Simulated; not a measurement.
# C3H7AlF2O: one molecule under many settings

Aim: run C3H7AlF2O under a spread of inputs, and see what each costs and gives.

Program: an electronic-structure code, Gaussian basis. Level of theory: the settings change from run to run. These are calculated values, not measurements.

### Step 1. The molecule

An earlier PBE0-D4 in a triple-zeta def2 set relaxation fixed the geometry.

SMILES `CC(C)[O][Al]([F])[F]`, 14 atoms, charge 0, spin multiplicity 1.

Atoms are counted from 1 here; the program's logs count them from 0.

Bond lengths: C1–C2 1.516 Å, C1–H8 1.093 Å, C1–H9 1.092 Å, C1–H10 1.095 Å, C2–C3 1.516 Å, C2–O4 1.414 Å, C2–H11 1.097 Å, C3–H12 1.092 Å, C3–H13 1.093 Å, C3–H14 1.095 Å, O4–Al5 1.665 Å, Al5–F6 1.640 Å, Al5–F7 1.635 Å. Angles: C2–C1–H8 110.9°, C2–C1–H9 110.5°, C2–C1–H10 110.4°, H8–C1–H9 108.2°, H8–C1–H10 107.9°, H9–C1–H10 108.7°, C1–C2–C3 112.2°, C1–C2–O4 110.5°, C1–C2–H11 108.7°, C3–C2–O4 110.5°, C3–C2–H11 108.7°, O4–C2–H11 106.0°, C2–C3–H12 110.5°, C2–C3–H13 110.9°, C2–C3–H14 110.4°, H12–C3–H13 108.2°, H12–C3–H14 108.7°, H13–C3–H14 107.9° and more.

### Step 2. B2GP-PLYP/STO-3G

Set apart from the defaults: high accuracy.

Contents of in.yaml:

```yaml
crystal:
  periodic: [false, false, false]
  atoms:
    - {symbol: C, position_ang: [-0.402072, -1.299729, 0.734153]}
    - {symbol: C, position_ang: [0.645499, -0.262089, 0.383311]}
    - {symbol: C, position_ang: [1.059010, -0.335052, -1.072993]}
    - {symbol: O, position_ang: [0.182674, 1.035336, 0.701225]}
    - {symbol: Al, position_ang: [-1.079922, 2.000652, 0.205213]}
    - {symbol: F, position_ang: [-2.176271, 1.525531, -0.918809]}
    - {symbol: F, position_ang: [-1.254148, 3.491281, 0.853622]}
    - {symbol: H, position_ang: [-0.021980, -2.310046, 0.565741]}
    - {symbol: H, position_ang: [-0.689103, -1.214106, 1.784212]}
    - {symbol: H, position_ang: [-1.294243, -1.167059, 0.113531]}
    - {symbol: H, position_ang: [1.530404, -0.429090, 1.009501]}
    - {symbol: H, position_ang: [1.802739, 0.431924, -1.298620]}
    - {symbol: H, position_ang: [1.492710, -1.310139, -1.306840]}
    - {symbol: H, position_ang: [0.191702, -0.186613, -1.724544]}
basis:
  gaussian: {orbitals: STO-3G}
hamiltonian: {xc: {name: B2GP-PLYP}}
accuracy: high
output: {forces: true}
```

On the command line:

```console
$ dft run in.yaml --threads 4 --pin off --events-out ev --progress --plain --max-ram 11315MiB
```

Standard output, shortened:

```text
Functional definition: B2GP-PLYP
  name "B2GP-PLYP"
  cite "Karton, Tarnopolsky, Lamère, Schatz & Martin, J. Phys. Chem. A 112, 12868 (2008) doi:10.1021/jp801805p"
  cite "Becke, Phys. Rev. A 38, 3098 (1988) doi:10.1103/PhysRevA.38.3098"
  cite "Lee, Yang & Parr, Phys. Rev. B 37, 785 (1988) doi:10.1103/PhysRevB.37.785"
[...]
1016 factors; integrals over basis functions are off by at most 2.0e-8 eV
[...]
mean field -17055.28490274 eV, -626.7701596883 hartree, gradient 6.0e-8 eV, S^2 0.000000; 0 other end points of the search recorded, 0 dependent functions left out
11 core orbitals not correlated: weight in the atoms' cores, before any rotation towards them, 1.000 or more for the frozen orbitals, at most 0.000 for the correlated occupied ones
reference -17055.28492072 eV, -626.7701603490 hartree; 21, 21 occupied and 14, 14 virtual orbitals, 1016 factors
second order -8.19113065 eV of doubles, -0.00000000 eV of singles
[...]
Total energy: -17058.23372775 eV, -626.8785270087 hartree
Atom 0 at    -0.402072    -1.299729     0.734153 Å, force    -0.918931    -1.386885     0.153044 eV/Å
Atom 1 at     0.645499    -0.262089     0.383311 Å, force    -0.330051     1.407042     0.490625 eV/Å
Atom 2 at     1.059010    -0.335052    -1.072993 Å, force     0.443925    -0.485516    -1.536810 eV/Å
Atom 3 at     0.182674     1.035336     0.701225 Å, force    -0.037539     1.835186     0.942945 eV/Å
Atom 4 at    -1.079922     2.000652     0.205213 Å, force    -0.457223    -0.407051    -0.580867 eV/Å
Atom 5 at    -2.176271     1.525531    -0.918809 Å, force     0.536669     0.190759     0.528411 eV/Å
Atom 6 at    -1.254148     3.491281     0.853622 Å, force     0.223339    -0.663320    -0.172117 eV/Å
Atom 7 at    -0.021980    -2.310046     0.565741 Å, force     0.035134    -0.261817    -0.012866 eV/Å
Atom 8 at    -0.689103    -1.214106     1.784212 Å, force    -0.086589     0.032007     0.238551 eV/Å
Atom 9 at    -1.294243    -1.167059     0.113531 Å, force    -0.177414     0.013076    -0.064237 eV/Å
Atom 10 at     1.530404    -0.429090     1.009501 Å, force     0.610406    -0.311554     0.327527 eV/Å
Atom 11 at     1.802739     0.431924    -1.298620 Å, force     0.157099     0.192985    -0.062142 eV/Å
Atom 12 at     1.492710    -1.310139    -1.306840 Å, force     0.117677    -0.207516    -0.114184 eV/Å
Atom 13 at     0.191702    -0.186613    -1.724544 Å, force    -0.116502     0.052604    -0.137879 eV/Å
Dipole moment:     0.063815    -0.185999    -0.047628 e Å
```

Run time: 6 s. Hardware: 4 threads of Arm Neoverse V2, shared host.

Largest force 2.064 eV/Å, dipole 0.97 D.

### Step 3. rPW86-PBE/def2-TZVPP

Set apart from the defaults: coordinates scaled by 0.96, D4 dispersion.

Contents of in.yaml:

```yaml
crystal:
  periodic: [false, false, false]
  atoms:
    - {symbol: C, position_ang: [-0.385989, -1.247739, 0.704787]}
    - {symbol: C, position_ang: [0.619679, -0.251605, 0.367978]}
    - {symbol: C, position_ang: [1.016649, -0.321650, -1.030073]}
    - {symbol: O, position_ang: [0.175367, 0.993922, 0.673176]}
    - {symbol: Al, position_ang: [-1.036725, 1.920626, 0.197005]}
    - {symbol: F, position_ang: [-2.089220, 1.464509, -0.882057]}
    - {symbol: F, position_ang: [-1.203982, 3.351629, 0.819477]}
    - {symbol: H, position_ang: [-0.021101, -2.217644, 0.543111]}
    - {symbol: H, position_ang: [-0.661539, -1.165542, 1.712843]}
    - {symbol: H, position_ang: [-1.242473, -1.120376, 0.108990]}
    - {symbol: H, position_ang: [1.469188, -0.411926, 0.969121]}
    - {symbol: H, position_ang: [1.730629, 0.414647, -1.246676]}
    - {symbol: H, position_ang: [1.433002, -1.257733, -1.254566]}
    - {symbol: H, position_ang: [0.184034, -0.179149, -1.655562]}
basis:
  gaussian: {orbitals: def2-TZVPP}
hamiltonian: {xc: {name: rPW86-PBE}, dispersion: d4}
output: {forces: true}
```

Launched as before.

Standard output, shortened:

```text
Functional definition: rPW86-PBE
  name "rPW86-PBE"
  cite "Murray, Lee & Langreth, J. Chem. Theory Comput. 5, 2754 (2009) doi:10.1021/ct900365q"
  cite "Perdew, Burke & Ernzerhof, Phys. Rev. Lett. 77, 3865 (1996) doi:10.1103/PhysRevLett.77.3865"
  parent pbe
[...]
1685 factors; their error is unknown
[...]
mean field -17339.73234682 eV, -637.2234104530 hartree, gradient 6.5e-5 eV, S^2 0.000000; 0 other end points of the search recorded, 0 dependent functions left out
[...]
reference -17339.73247940 eV, -637.2234153250 hartree; 32, 32 occupied and 294, 294 virtual orbitals, 1685 factors
Total energy: -17340.08184621 eV, -637.2362543186 hartree
Atom 0 at    -0.385989    -1.247739     0.704787 Å, force    -0.335621    -0.566494     0.220884 eV/Å
Atom 1 at     0.619679    -0.251605     0.367978 Å, force     0.685213    -0.670756     0.195194 eV/Å
[...]
Atom 4 at    -1.036725     1.920626     0.197005 Å, force     0.022639     0.057234     0.048251 eV/Å
Atom 5 at    -2.089220     1.464509    -0.882057 Å, force    -2.133111    -0.932683    -2.192430 eV/Å
Atom 6 at    -1.203982     3.351629     0.819477 Å, force    -0.342231     2.981886     1.302232 eV/Å
Atom 7 at    -0.021101    -2.217644     0.543111 Å, force     0.528238    -1.664087    -0.237903 eV/Å
Atom 8 at    -0.661539    -1.165542     1.712843 Å, force    -0.510714     0.076454     1.689928 eV/Å
Atom 9 at    -1.242473    -1.120376     0.108990 Å, force    -1.449695     0.163980    -0.964260 eV/Å
Atom 10 at     1.469188    -0.411926     0.969121 Å, force     1.522910    -0.417426     1.008484 eV/Å
Atom 11 at     1.730629     0.414647    -1.246676 Å, force     1.208483     1.212869    -0.437542 eV/Å
Atom 12 at     1.433002    -1.257733    -1.254566 Å, force     0.715357    -1.540888    -0.468129 eV/Å
Atom 13 at     0.184034    -0.179149    -1.655562 Å, force    -1.350934     0.229753    -1.086943 eV/Å
Dipole moment:     0.231487    -0.406021    -0.030431 e Å
```

Wall time 11 s (4 threads of Arm Neoverse V2, shared host); peak memory 0.59 GiB.

Largest force 3.272 eV/Å, dipole 2.25 D.

### Step 4. B3LYP5/aug-cc-pVDZ

Set apart from the defaults: charge +1, multiplicity 2, atoms shaken by 0.03 Å.

Contents of in.yaml:

```yaml
crystal:
  periodic: [false, false, false]
  atoms:
    - {symbol: C, position_ang: [-0.381242, -1.327096, 0.797869]}
    - {symbol: C, position_ang: [0.613886, -0.284716, 0.367792]}
    - {symbol: C, position_ang: [1.052655, -0.328388, -1.111612]}
    - {symbol: O, position_ang: [0.148730, 1.025267, 0.787599]}
    - {symbol: Al, position_ang: [-1.050885, 1.975327, 0.188447]}
    - {symbol: F, position_ang: [-2.129216, 1.488985, -0.908480]}
    - {symbol: F, position_ang: [-1.275046, 3.460914, 0.868938]}
    - {symbol: H, position_ang: [-0.042587, -2.356227, 0.584215]}
    - {symbol: H, position_ang: [-0.695198, -1.231400, 1.847918]}
    - {symbol: H, position_ang: [-1.300562, -1.171779, 0.147572]}
    - {symbol: H, position_ang: [1.589822, -0.401905, 0.973787]}
    - {symbol: H, position_ang: [1.790328, 0.462135, -1.323568]}
    - {symbol: H, position_ang: [1.461137, -1.306914, -1.299631]}
    - {symbol: H, position_ang: [0.162774, -0.169787, -1.732203]}
basis:
  gaussian: {orbitals: aug-cc-pVDZ}
total_charge: 1
magnetization: {spin_polarized: true, initial_magnetization: 1}
hamiltonian: {xc: {name: B3LYP5}}
output: {forces: true}
```

The command is unchanged.

Standard output, shortened:

```text
Functional definition: B3LYP5
  name "B3LYP5"
  cite "Stephens, Devlin, Chabalowski & Frisch, J. Phys. Chem. 98, 11623 (1994) doi:10.1021/j100096a001"
  cite "Becke, Phys. Rev. A 38, 3098 (1988) doi:10.1103/PhysRevA.38.3098"
  cite "Lee, Yang & Parr, Phys. Rev. B 37, 785 (1988) doi:10.1103/PhysRevB.37.785"
  cite "Vosko, Wilk & Nusair, Can. J. Phys. 58, 1200 (1980) doi:10.1139/p80-159"
[...]
2026 factors; their error is unknown
[...]
mean field -17292.99232447 eV, -635.5057463129 hartree, gradient 9.6e-6 eV, S^2 0.754213; 2 other end points of the search recorded, 0 dependent functions left out
[...]
reference -17292.99266770 eV, -635.5057589265 hartree; 32, 31 occupied and 196, 197 virtual orbitals, 2026 factors
Total energy: -17292.99266770 eV, -635.5057589265 hartree
Atom 0 at    -0.381242    -1.327096     0.797869 Å, force    -0.783183    -0.625208    -0.115764 eV/Å
[...]
Atom 4 at    -1.050885     1.975327     0.188447 Å, force    -2.247591     3.814121     0.231052 eV/Å
Atom 5 at    -2.129216     1.488985    -0.908480 Å, force    -0.464342    -0.995804    -0.994882 eV/Å
Atom 6 at    -1.275046     3.460914     0.868938 Å, force     0.288279    -0.119477     0.049819 eV/Å
Atom 7 at    -0.042587    -2.356227     0.584215 Å, force     0.217998     0.293999     0.238889 eV/Å
Atom 8 at    -0.695198    -1.231400     1.847918 Å, force     0.023080    -0.106978    -0.061619 eV/Å
Atom 9 at    -1.300562    -1.171779     0.147572 Å, force     0.587962     0.040601     0.519659 eV/Å
Atom 10 at     1.589822    -0.401905     0.973787 Å, force    -0.074038    -0.125110    -0.124020 eV/Å
Atom 11 at     1.790328     0.462135    -1.323568 Å, force    -0.017843    -0.251244    -0.146328 eV/Å
Atom 12 at     1.461137    -1.306914    -1.299631 Å, force     0.397208    -0.546963    -0.161572 eV/Å
Atom 13 at     0.162774    -0.169787    -1.732203 Å, force    -0.279045     0.063652    -0.025608 eV/Å
Dipole moment:     0.980626    -1.301582    -0.024004 e Å
```

Wall time 34 s (4 threads of Arm Neoverse V2, shared host); peak memory 1.5 GiB.

Largest force 5.514 eV/Å, ⟨S²⟩ 0.754.

### Step 5. MP2/def2-TZVPD

Contents of in.yaml:

```yaml
crystal:
  periodic: [false, false, false]
  atoms:
    - {symbol: C, position_ang: [-0.402072, -1.299729, 0.734153]}
    - {symbol: C, position_ang: [0.645499, -0.262089, 0.383311]}
    - {symbol: C, position_ang: [1.059010, -0.335052, -1.072993]}
    - {symbol: O, position_ang: [0.182674, 1.035336, 0.701225]}
    - {symbol: Al, position_ang: [-1.079922, 2.000652, 0.205213]}
    - {symbol: F, position_ang: [-2.176271, 1.525531, -0.918809]}
    - {symbol: F, position_ang: [-1.254148, 3.491281, 0.853622]}
    - {symbol: H, position_ang: [-0.021980, -2.310046, 0.565741]}
    - {symbol: H, position_ang: [-0.689103, -1.214106, 1.784212]}
    - {symbol: H, position_ang: [-1.294243, -1.167059, 0.113531]}
    - {symbol: H, position_ang: [1.530404, -0.429090, 1.009501]}
    - {symbol: H, position_ang: [1.802739, 0.431924, -1.298620]}
    - {symbol: H, position_ang: [1.492710, -1.310139, -1.306840]}
    - {symbol: H, position_ang: [0.191702, -0.186613, -1.724544]}
basis:
  gaussian: {orbitals: def2-TZVPD}
hamiltonian: {xc: {name: HF}}
correlation: {method: mp2}
```

Launched as before.

Standard output:

```text
Functional definition: HF
  name "HF"
  cite "Fock, Z. Phys. 61, 126 (1930) doi:10.1007/BF01340294"
  parent pbe
  exchange = exact_x
  correlation = 0
2270 factors; integrals over basis functions are off by at most 9.8e-4 eV
mean field evaluation 1: about -17238.4331 eV, gradient 5.7e1 eV
mean field evaluation 2: about -17238.5733 eV, gradient 5.7e1 eV
mean field evaluation 4: about -17244.7329 eV, gradient 4.6e0 eV
mean field evaluation 8: about -17244.8253 eV, gradient 4.1e-1 eV
mean field -17244.82576644 eV, -633.7356579540 hartree, gradient 4.1e-6 eV, S^2 0.000000; 0 other end points of the search recorded, 0 dependent functions left out
11 core orbitals not correlated: weight in the atoms' cores, before any rotation towards them, 1.000 or more for the frozen orbitals, at most 0.000 for the correlated occupied ones
reference -17244.82576644 eV, -633.7356579540 hartree; 21, 21 occupied and 305, 305 virtual orbitals, 2270 factors
second order -35.98520049 eV of doubles, -0.00000000 eV of singles
Total energy: -17280.81096694 eV, -635.0580896806 hartree
```

It took 10 s on 4 threads of Arm Neoverse V2, shared host; peak memory 1.5 GiB.

[end of part 1 of 2]
